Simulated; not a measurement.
Runs of the program on Mg2Ti. It takes space group C2/m (No. 12, monoclinic). Conventional cell: a = 11.547 Å, b = 2.960 Å, c = 7.336 Å, α = 90.00°, β = 102.91°, γ = 90.00°. Mg (site symmetry m) has 9 Mg at 2.96 to 3.21 Å and 3 Ti at 3.19 to 3.20 Å as nearest neighbours. Around Mg (site symmetry m) lie 7 Mg at 2.96 to 3.16 Å and 5 Ti at 3.03 to 3.19 Å. The cell comes from a database or a generator and needn't be the stable form of this composition.

```tsv
task	level	cell	k mesh	cutoff (eV)	smearing	gap on the mesh (eV)	pressure (GPa)	largest force (eV/Å)
single point	RPBE	as given	9 × 9 × 4	420	gaussian 0.02 eV	none	(b)	0.10
single point	r2SCAN+rVV10	atoms moved at random, drawn with an rms of 0.15 Å	9 × 9 × 4	500	methfessel-paxton 0.2 eV	none	0.5	1.13
phonons	PBE+D3(BJ)	as given	7 × 7 × 3	420	methfessel-paxton 0.2 eV	none	-	-
electron localisation function	LDA+D4	as given	9 × 9 × 4	420	fermi-dirac 0.05 eV	none	(a)	0.29
```

Alike in all rows: potentials or basis built-in PAW; no spin polarisation.

Question: Estimate the missing entries.

Answer: (a) -4.5; (b) 2.3.

Caveats: the PAW data sets come from PBE, with cores solved anew for the run's functional, which leaves a small shift of forces and pressure (some runs); pairwise dispersion overbinds metals, which lowers pressure and volume (some runs); forces of over 1 eV/Å show positions far from the minimum, so gaps and moduli don't describe the material at rest (some runs); the dispersion damping was fitted for another functional or another form of the correction (some runs).

A gap of «none» marks a metal or a gap under the smearing width.

Run times: 4 timed runs behind this took 9.2 s to 2 min of wall time each, on 2 threads of Intel Xeon Platinum 8175M (Skylake/Cascade Lake). Of these: RPBE single point (6 atoms), 9.2 s; PBE+D3(BJ) phonon run, 2 min. Launch command: `dft run input.yaml --threads 2 --pin off --max-ram 5632MiB --backend cpu --events-out ev --progress --plain --runs-dir out`. This isn't a like-for-like benchmark. The hosts were shared, and the program was a development build.
